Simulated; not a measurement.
# Al3GaN4: As on a Al site

Aim: put As on a Al site into a supercell of Al3GaN4 (Pm host), relax it, and see where its spin, its levels and any extra charge sit.

Method: DFT PBE, scalar-relativistic, plane waves, PAW.

## 1. Starting point

It takes space group Pm (No. 6, monoclinic). The conventional cell has a = 5.038 Å, b = 3.125 Å, c = 5.411 Å, α = 90.00°, β = 90.04°, γ = 90.00°. Al (site symmetry m) has 4 N at 1.87 to 1.90 Å in its first shell of neighbours. Al (site symmetry m) has 4 N at 1.89 to 1.90 Å in its first shell of neighbours. Ga (site symmetry m) is surrounded by 4 N at 1.93 to 1.96 Å. N (site symmetry m) is surrounded by 3 Al at 1.89 Å and 1 Ga at 1.96 Å. Around N (site symmetry m) lie 4 Al at 1.90 Å. Around N (site symmetry m) lie 2 Al at 1.87 to 1.89 Å and 2 Ga at 1.93 Å. Around N (site symmetry m) lie 3 Al at 1.89 to 1.90 Å and 1 Ga at 1.95 Å.

Structure file:

```
Al Ga N
1.0
     5.03434   -3.12544    5.41117
     5.04105   -3.12544   -5.41117
    10.07539    6.25088    0.00000
Al Ga N
24 8 32
Cartesian
  7.5598 -1.5627 -4.5060
  7.5565 -1.5627 0.9052
  12.5942 -1.5627 0.9052
  7.5565 1.5627 0.9052
  12.5942 1.5627 0.9052
  12.5975 1.5627 -4.5060
  2.5188 -1.5627 0.9052
  7.5565 -4.6882 0.9052
  5.0421 -1.5627 -0.8930
  10.0798 -4.6882 -0.8930
  5.0421 1.5627 -0.8930
  10.0798 -1.5627 -0.8930
  15.1175 -1.5627 -0.8930
  10.0798 1.5627 -0.8930
  15.1175 1.5627 -0.8930
  10.0798 4.6882 -0.8930
  5.0444 -3.1254 -3.6169
  5.0411 -3.1254 1.7942
  10.0787 -3.1254 1.7942
  5.0411 0.0000 1.7942
  10.0787 0.0000 1.7942
  10.0821 0.0000 -3.6169
  10.0787 3.1254 1.7942
  15.1164 0.0000 1.7942
  7.5562 -3.1254 -1.8064
  7.5529 -3.1254 3.6047
  7.5562 0.0000 -1.8064
  7.5529 0.0000 3.6047
  12.5906 0.0000 3.6047
  12.5939 0.0000 -1.8064
  12.5906 3.1254 3.6047
  12.5939 3.1254 -1.8064
  5.5936 -3.1254 -1.8057
  5.5903 -3.1254 3.6054
  5.5936 0.0000 -1.8057
  10.6313 -3.1254 -1.8057
  10.6280 0.0000 3.6054
  10.6313 0.0000 -1.8057
  15.6690 0.0000 -1.8057
  10.6313 3.1254 -1.8057
  10.6924 -4.6882 0.9046
  5.6547 -1.5627 0.9046
  10.6924 -1.5627 0.9046
  5.6547 1.5627 0.9046
  10.6924 1.5627 0.9046
  15.7301 -1.5627 0.9046
  10.6924 4.6882 0.9046
  15.7301 1.5627 0.9046
  8.1913 -1.5627 -0.8589
  8.1880 -1.5627 4.5523
  8.1913 1.5627 -0.8589
  13.2290 -1.5627 -0.8589
  13.2257 1.5627 4.5523
  13.2290 1.5627 -0.8589
  8.1913 -4.6882 -0.8589
  3.1536 -1.5627 -0.8589
  8.1810 -3.1254 -3.6511
  8.1776 -3.1254 1.7601
  8.1810 0.0000 -3.6511
  8.1776 0.0000 1.7601
  13.2153 0.0000 1.7601
  13.2187 0.0000 -3.6511
  13.2153 3.1254 1.7601
  13.2187 3.1254 -3.6511
```

The runs take a perfect supercell of 64 atoms; the defect goes to fractional position (0.084, 0.916, 0.250).

## 2. The perfect supercell

File input.yaml:

```yaml
crystal:
  lattice:
    - [5.034338, -3.125438, 5.411172]
    - [5.04105, -3.125438, -5.411172]
    - [10.075387, 6.250876, 0.0]
  atoms:
    - { symbol: Al, position: [0.083665, 0.916385, 0.250025] }
    - { symbol: Al, position: [0.583665, 0.416385, 0.250025] }
    - { symbol: Al, position: [0.833665, 0.666385, 0.500025] }
    - { symbol: Al, position: [0.333665, 0.166385, 0.500025] }
    - { symbol: Al, position: [0.583665, 0.416385, 0.750025] }
    - { symbol: Al, position: [0.083665, 0.916385, 0.750025] }
    - { symbol: Al, position: [0.333665, 0.166385, 2.5e-05] }
    - { symbol: Al, position: [0.833665, 0.666385, 2.5e-05] }
    - { symbol: Al, position: [0.292673, 0.457709, 0.125191] }
    - { symbol: Al, position: [0.792673, 0.957709, 0.125191] }
    - { symbol: Al, position: [0.042673, 0.207709, 0.375191] }
    - { symbol: Al, position: [0.542673, 0.707709, 0.375191] }
    - { symbol: Al, position: [0.792673, 0.957709, 0.625191] }
    - { symbol: Al, position: [0.292673, 0.457709, 0.625191] }
    - { symbol: Al, position: [0.542673, 0.707709, 0.875191] }
    - { symbol: Al, position: [0.042673, 0.207709, 0.875191] }
    - { symbol: Al, position: [0.166013, 0.834431, 0.000222] }
    - { symbol: Al, position: [0.666013, 0.334431, 0.000222] }
    - { symbol: Al, position: [0.916013, 0.584431, 0.250222] }
    - { symbol: Al, position: [0.416013, 0.084431, 0.250222] }
    - { symbol: Al, position: [0.666013, 0.334431, 0.500222] }
    - { symbol: Al, position: [0.166013, 0.834431, 0.500222] }
    - { symbol: Al, position: [0.416013, 0.084431, 0.750222] }
    - { symbol: Al, position: [0.916013, 0.584431, 0.750222] }
    - { symbol: Ga, position: [0.45801, 0.791847, 0.124929] }
    - { symbol: Ga, position: [0.95801, 0.291847, 0.124929] }
    - { symbol: Ga, position: [0.20801, 0.541847, 0.374929] }
    - { symbol: Ga, position: [0.70801, 0.041847, 0.374929] }
    - { symbol: Ga, position: [0.95801, 0.291847, 0.624929] }
    - { symbol: Ga, position: [0.45801, 0.791847, 0.624929] }
    - { symbol: Ga, position: [0.70801, 0.041847, 0.874929] }
    - { symbol: Ga, position: [0.20801, 0.541847, 0.874929] }
    - { symbol: "N", position: [0.360681, 0.694386, 0.027534] }
    - { symbol: "N", position: [0.860681, 0.194386, 0.027534] }
    - { symbol: "N", position: [0.110681, 0.444386, 0.277534] }
    - { symbol: "N", position: [0.610681, 0.944386, 0.277534] }
    - { symbol: "N", position: [0.860681, 0.194386, 0.527534] }
    - { symbol: "N", position: [0.360681, 0.694386, 0.527534] }
    - { symbol: "N", position: [0.610681, 0.944386, 0.777534] }
    - { symbol: "N", position: [0.110681, 0.444386, 0.777534] }
    - { symbol: "N", position: [0.989233, 0.82206, 0.155647] }
    - { symbol: "N", position: [0.489233, 0.32206, 0.155647] }
    - { symbol: "N", position: [0.739233, 0.57206, 0.405647] }
    - { symbol: "N", position: [0.239233, 0.07206, 0.405647] }
    - { symbol: "N", position: [0.489233, 0.32206, 0.655647] }
    - { symbol: "N", position: [0.989233, 0.82206, 0.655647] }
    - { symbol: "N", position: [0.239233, 0.07206, 0.905647] }
    - { symbol: "N", position: [0.739233, 0.57206, 0.905647] }
    - { symbol: "N", position: [0.452115, 0.610837, 0.281476] }
    - { symbol: "N", position: [0.952115, 0.110837, 0.281476] }
    - { symbol: "N", position: [0.202115, 0.360837, 0.531476] }
    - { symbol: "N", position: [0.702115, 0.860837, 0.531476] }
    - { symbol: "N", position: [0.952115, 0.110837, 0.781476] }
    - { symbol: "N", position: [0.452115, 0.610837, 0.781476] }
    - { symbol: "N", position: [0.702115, 0.860837, 0.031476] }
    - { symbol: "N", position: [0.202115, 0.360837, 0.031476] }
    - { symbol: "N", position: [0.318509, 0.993246, 0.155877] }
    - { symbol: "N", position: [0.818509, 0.493246, 0.155877] }
    - { symbol: "N", position: [0.068509, 0.743246, 0.405877] }
    - { symbol: "N", position: [0.568509, 0.243246, 0.405877] }
    - { symbol: "N", position: [0.818509, 0.493246, 0.655877] }
    - { symbol: "N", position: [0.318509, 0.993246, 0.655877] }
    - { symbol: "N", position: [0.568509, 0.243246, 0.905877] }
    - { symbol: "N", position: [0.068509, 0.743246, 0.905877] }
basis:
  ecutwfc: 420
  fft_grid_basis: typed
kpoints:
  mp_grid: { grid: [2, 2, 1] }
hamiltonian:
  xc: pbe
  pseudopotentials: { kind: paw }
scf:
  occupations: { method: gaussian, width: 0.05 }
output:
  forces: true
  stress: false
  eigenvalues: true
  bader: false
  write_density: true
  volumetric_format: npy
```

The run is started by

```sh
dft run input.yaml --threads 8 --pin off --max-ram 16384MiB --backend cpu --events-out ev --progress --plain --runs-dir out
```

Standard output, cut to the lines that bear on the results:

```text
Warning: RAYON_NUM_THREADS=8 ignored (pool sized by the plan → 8); use --threads N
[...]
Pseudopotentials: kind: paw
Pseudopotential: Al, paw, valence charge 3, recommended cutoff 420 eV (normal), Al.paw
Pseudopotential: Ga, paw, valence charge 13, recommended cutoff 420 eV (normal), Ga.paw
Pseudopotential: N, paw, valence charge 5, recommended cutoff 420 eV (normal), N.paw
Functional definition: PBE
[...]
Crystal: 64 atoms, lattice volume = 681.591 Å³
Basis set: ecut = 420 eV, 13323 PW (Γ), exchange–correlation on 108×108×160 points (8 copies of the dense FFT grid, shifted against one another)
Bands: 232, of which v1, the nominal top of the filled ones, is band 168 counted from 1 (167 counted from 0)
[...]
SCF iter   8: F=-55524.806656 eV  HF=-55524.806656 eV  |F-HF|=2.92e-8  |Δ(HF+E_count)|=   7.64e-8  Δρ=2.25e-6  dr2=3.27e-8  ethr=2.98e-11  ⟨swp⟩=9.2  Hψ=2757  notcnv=0
[...]
SCF converged after 8 iterations
Free energy (F): -55524.806656 eV
[...]
E sigma→0 (E₀):  -55524.806656 eV
Fermi energy:    9.609863 eV
[...]
--- Forces (eV/Å), atoms counted from 1 ---
  atom   1  Al    -0.00446202     0.00193046     0.01096025
  atom   2  Al    -0.00446202     0.00193046     0.01096025
  atom   3  Al    -0.00446202     0.00193046     0.01096025
  atom   4  Al    -0.00446202     0.00193046     0.01096025
  atom   5  Al    -0.00446202     0.00193046     0.01096025
  atom   6  Al    -0.00446202     0.00193046     0.01096025
  atom   7  Al    -0.00446202     0.00193046     0.01096025
  atom   8  Al    -0.00446202     0.00193046     0.01096025
[...]
--- Band table (eV) ---
[...]
```

Run time: 6 s. Hardware: 8 threads of Arm Neoverse V2, shared host; peak memory 3.1 GiB.

(Continued in part 2 of 4.)
